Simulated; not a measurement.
# H2OSiTe (SMILES O1[SiH2][Te]1): functionals against CCSD(T) at one geometry

The atoms stand at a structure displaced at random from a GFN2-xTB minimum. How far do the functionals agree with CCSD(T) there?

Method: single points in def2-TZVPP; program: unnamed code, Gaussian basis.

Correlated methods freeze the cores. Filled d shells of the heavier atoms are correlated. Core potentials replace the inner electrons past krypton, and spin-orbit coupling is left out.

## (1) The starting structure

SMILES `O1[SiH2][Te]1`, 5 atoms, charge 0, spin multiplicity 1.

Atoms are counted from 1 here; the program's logs count them from 0.

Bond lengths: O1–Si2 1.557 Å, O1–Te3 2.176 Å, Si2–Te3 2.523 Å, Si2–H4 1.440 Å, Si2–H5 1.458 Å. Angles: Si2–O1–Te3 83.3°, O1–Si2–Te3 58.9°, O1–Si2–H4 117.3°, O1–Si2–H5 116.8°, Te3–Si2–H4 113.5°, Te3–Si2–H5 114.4°, H4–Si2–H5 120.4°, O1–Te3–Si2 37.8°.

As a file:

```tsv
atom	x (Å)	y (Å)	z (Å)
O1	0.9483	-0.8612	-0.1506
Si2	-0.0365	0.3373	-0.2848
Te3	-0.2691	-1.3364	1.5892
H4	-1.0723	0.2341	-1.2797
H5	0.4576	1.6439	0.1313
```

## (2) CCSD(T)/def2-TZVPP

The input, run/in.yaml:

```yaml
crystal:
  periodic: [false, false, false]
  atoms:
    - {symbol: O, position_ang: [0.948300, -0.861200, -0.150600]}
    - {symbol: Si, position_ang: [-0.036500, 0.337300, -0.284800]}
    - {symbol: Te, position_ang: [-0.269100, -1.336400, 1.589200]}
    - {symbol: H, position_ang: [-1.072300, 0.234100, -1.279700]}
    - {symbol: H, position_ang: [0.457600, 1.643900, 0.131300]}
basis:
  gaussian: {orbitals: def2-TZVPP}
correlation: {method: ccsd_t}
output: {forces: true}
```

The command line of these runs was not kept.

What it wrote (excerpt; [...] marks lines left out):

```text
Functional definition: HF
  name "HF"
  cite "Fock, Z. Phys. 61, 126 (1930) doi:10.1007/BF01340294"
  parent pbe
[...]
1073 factors; integrals over basis functions are off by at most 1.4e-3 eV
[...]
mean field -17197.61488890 eV, -632.0006902052 hartree, gradient 2.6e-6 eV, S^2 0.000000; 2 other end points of the search recorded, 0 dependent functions left out
10 core orbitals not correlated: weight in the atoms' cores, before any rotation towards them, 1.000 or more for the frozen orbitals, at most 0.000 for the correlated occupied ones
reference -17197.61488890 eV, -632.0006902052 hartree; 14, 14 occupied and 127, 127 virtual orbitals, 1073 factors
second order -22.08577094 eV of doubles, -0.00000000 eV of singles
cycle   1  -21.01980617 eV  change     1.1e0 eV  update   1.3e-1
[...]
cycle  14  -21.76035456 eV  change   -1.7e-7 eV  update   1.9e-6
perturbative correction -0.75946712 eV, -0.0279099018 hartree
[...]
working
Total energy: -17220.13471058 eV, -632.8282783872 hartree
Atom 0 at     0.948300    -0.861200    -0.150600 Å, force     1.812414    -2.343044     0.344916 eV/Å
Atom 1 at    -0.036500     0.337300    -0.284800 Å, force    -1.604580     1.131251     1.155156 eV/Å
Atom 2 at    -0.269100    -1.336400     1.589200 Å, force     0.207962     0.531247    -0.714243 eV/Å
Atom 3 at    -1.072300     0.234100    -1.279700 Å, force    -0.375404     0.287297    -0.570037 eV/Å
Atom 4 at     0.457600     1.643900     0.131300 Å, force    -0.040392     0.393248    -0.215792 eV/Å
Dipole moment:    -0.249843     0.376237    -0.111372 e Å
```

Run time: 1.7 min. Hardware: 4 threads, shared host; peak memory 2 GiB.

## (3) PBE0-D4/def2-TZVPP

run/in.yaml, as its differences from that of step 2:

```diff
@@ -10,3 +10,3 @@
   gaussian: {orbitals: def2-TZVPP}
-correlation: {method: ccsd_t}
-output: {forces: true}
+hamiltonian: {xc: pbe0, dispersion: d4}
+output: {forces: true, orbitals: {seedname: orbitals}}
```

The log in run was not kept; the run's report gives a total energy of -17246.416289 eV.

Run time: 1.6 s. Hardware: 4 threads, shared host; peak memory 0.3 GiB.

## (4) wB97M-V/def2-TZVPP

run/in.yaml, as its differences from that of step 3:

```diff
@@ -10,3 +10,3 @@
   gaussian: {orbitals: def2-TZVPP}
-hamiltonian: {xc: pbe0, dispersion: d4}
-output: {forces: true, orbitals: {seedname: orbitals}}
+hamiltonian: {xc: {name: wB97M-V}}
+output: {forces: true}
```

The log in run was not kept; the run's report gives a total energy of -17249.660801 eV.

Wall time 5.5 s (4 threads, shared host); peak memory 0.4 GiB.

## (5) r2SCAN-D4/def2-TZVPP

run/in.yaml, as its differences from that of step 4:

```diff
@@ -10,3 +10,3 @@
   gaussian: {orbitals: def2-TZVPP}
-hamiltonian: {xc: {name: wB97M-V}}
+hamiltonian: {xc: r2scan, dispersion: d4}
 output: {forces: true}
```

What it wrote (excerpt; [...] marks lines left out):

```text
Functional definition: r2SCAN
  name "r2SCAN"
  cite "Furness, Kaplan, Ning, Perdew & Sun, J. Phys. Chem. Lett. 11, 8208 (2020) doi:10.1021/acs.jpclett.0c02405"
  cite "Furness, Kaplan, Ning, Perdew & Sun, J. Phys. Chem. Lett. 11, 9248 (2020) doi:10.1021/acs.jpclett.0c03077"
  parent r2scan
[...]
943 factors; their error is unknown
[...]
mean field -17252.74941753 eV, -634.0268467607 hartree, gradient 1.3e-5 eV, S^2 0.000000; 0 other end points of the search recorded, 0 dependent functions left out
[...]
reference -17252.74942838 eV, -634.0268471594 hartree; 24, 24 occupied and 127, 127 virtual orbitals, 943 factors
Total energy: -17252.77449786 eV, -634.0277684457 hartree
Atom 0 at     0.948300    -0.861200    -0.150600 Å, force     1.700294    -2.268079     0.389995 eV/Å
Atom 1 at    -0.036500     0.337300    -0.284800 Å, force    -1.529197     0.968607     1.231996 eV/Å
Atom 2 at    -0.269100    -1.336400     1.589200 Å, force     0.253458     0.580572    -0.811182 eV/Å
Atom 3 at    -1.072300     0.234100    -1.279700 Å, force    -0.442304     0.248213    -0.639562 eV/Å
Atom 4 at     0.457600     1.643900     0.131300 Å, force     0.017750     0.470688    -0.171246 eV/Å
Dipole moment:    -0.233127     0.359339    -0.112552 e Å
```

Run time: 2.4 s. Hardware: 4 threads, shared host; peak memory 0.19 GiB.

## (6) PBE-D4/def2-TZVPP

run/in.yaml, as its differences from that of step 5:

```diff
@@ -10,3 +10,3 @@
   gaussian: {orbitals: def2-TZVPP}
-hamiltonian: {xc: r2scan, dispersion: d4}
+hamiltonian: {xc: pbe, dispersion: d4}
 output: {forces: true}
```

The log in run was not kept; the run's report gives a total energy of -17245.381445 eV.

Wall time 1.4 s (4 threads, shared host); peak memory 0.17 GiB.

## (7) BLYP-D4/def2-TZVPP

run/in.yaml, as its differences from that of step 6:

```diff
@@ -10,3 +10,3 @@
   gaussian: {orbitals: def2-TZVPP}
-hamiltonian: {xc: pbe, dispersion: d4}
+hamiltonian: {xc: {name: BLYP}, dispersion: d4}
 output: {forces: true}
```

The log in run was not kept; the run's report gives a total energy of -17250.285059 eV.

Run time: 1.5 s. Hardware: 4 threads, shared host; peak memory 0.17 GiB.

## (8) LC-wPBE/def2-TZVPP

run/in.yaml, as its differences from that of step 7:

```diff
@@ -10,3 +10,3 @@
   gaussian: {orbitals: def2-TZVPP}
-hamiltonian: {xc: {name: BLYP}, dispersion: d4}
+hamiltonian: {xc: {name: LC-wPBE}}
 output: {forces: true}
```

What it wrote (excerpt; [...] marks lines left out):

```text
Functional definition: LC-wPBE
  name "LC-wPBE"
  cite "Vydrov & Scuseria, J. Chem. Phys. 125, 234109 (2006) doi:10.1063/1.2409292"
  cite "Heyd & Scuseria, J. Chem. Phys. 120, 7274 (2004) doi:10.1063/1.1668634"
  cite "Ernzerhof & Perdew, J. Chem. Phys. 109, 3313 (1998) doi:10.1063/1.476928"
  cite "Perdew, Burke & Ernzerhof, Phys. Rev. Lett. 77, 3865 (1996) doi:10.1103/PhysRevLett.77.3865"
[... 1 set-up line as earlier in the session ...]
[...]
943 factors; their error is unknown
282 factors; integrals over basis functions are off by at most 1.3e-4 eV
[...]
mean field -17248.54956709 eV, -633.8725051038 hartree, gradient 3.9e-5 eV, S^2 0.000000; 0 other end points of the search recorded, 0 dependent functions left out
[...]
reference -17248.54956710 eV, -633.8725051040 hartree; 24, 24 occupied and 127, 127 virtual orbitals, 943 factors
Total energy: -17248.54956710 eV, -633.8725051040 hartree
Atom 0 at     0.948300    -0.861200    -0.150600 Å, force     1.234673    -1.996893     0.612511 eV/Å
Atom 1 at    -0.036500     0.337300    -0.284800 Å, force    -1.194375     0.470745     1.375309 eV/Å
Atom 2 at    -0.269100    -1.336400     1.589200 Å, force     0.439650     0.847744    -1.264530 eV/Å
Atom 3 at    -1.072300     0.234100    -1.279700 Å, force    -0.426951     0.269469    -0.557137 eV/Å
Atom 4 at     0.457600     1.643900     0.131300 Å, force    -0.052998     0.408935    -0.166153 eV/Å
Dipole moment:    -0.280028     0.399427    -0.102205 e Å
```

Run time: 1.6 s. Hardware: 4 threads, shared host; peak memory 0.2 GiB.

## (9) Side by side

```tsv
method	RMS force component (eV/Å)	RMS error against CCSD(T) (eV/Å)	angle to CCSD(T) forces (°)	dipole (D)
CCSD(T)	1.022	reference	reference	2.23
PBE0-D4	0.950	0.175	9.3	2.20
wB97M-V	0.870	0.202	8.1	2.38
r2SCAN-D4	0.999	0.079	4.3	2.13
PBE-D4	1.159	0.194	7.2	1.98
BLYP-D4	1.131	0.284	14.0	2.05
LC-wPBE	0.920	0.331	18.7	2.39
```

Energy less the free neutral atoms in their ground states at the same level (atoms from separate runs):

Differences are taken before rounding.

```tsv
method	rung	energy less atoms (kcal/mol)	from CCSD(T) (kcal/mol)
PBE-D4	GGA	-345.9	-20.8
BLYP-D4	GGA	-341.8	-16.7
r2SCAN-D4	meta-GGA	-338.7	-13.6
PBE0-D4	hybrid	-332.1	-7.0
LC-wPBE	range-separated hybrid	-327.4	-2.2
wB97M-V	range-separated hybrid	-336.5	-11.3
Hartree-Fock	wavefunction	-206.5	+118.6
MP2	wavefunction	-334.3	-9.2
CCSD	wavefunction	-315.0	+10.1
CCSD(T)	wavefunction	-325.1	0
```

What each level took, beside its miss in the forces (shared host):

```tsv
method	time	RMS force error (eV/Å)
CCSD(T)	1.7 min	0
PBE0-D4	1.6 s	0.175
wB97M-V	5.5 s	0.202
r2SCAN-D4	2.4 s	0.079
PBE-D4	1.4 s	0.194
BLYP-D4	1.5 s	0.284
LC-wPBE	1.6 s	0.331
```

## (10) What came out

| quantity | value |
| --- | --- |
| energy less free atoms, CCSD(T)/def2-TZVPP | -325.1 kcal/mol |
| RMS force component | 0.870 to 1.159 eV/Å over the methods |
| RMS force error | PBE0-D4 0.175, wB97M-V 0.202, r2SCAN-D4 0.079, PBE-D4 0.194, BLYP-D4 0.284, LC-wPBE 0.331 eV/Å |
| HOMO and LUMO, PBE0-D4 | -6.17 and -2.81 eV |
| T1 diagnostic | 0.016 |

What this shows: Against CCSD(T) the functionals' energies less atoms differ by -20.8 to -2.2 kcal/mol, PBE-D4 by -20.8 kcal/mol. The reference is not at the basis limit: in triple zeta CCSD(T) underbinds, which counts against methods that bind more; the gaps are no ranking. The forces of r2SCAN-D4 come nearest to CCSD(T), those of LC-wPBE are farthest. Frozen-core CCSD(T) forces in triple zeta carry basis errors of their own, and this is one geometry, so small gaps rank nothing.
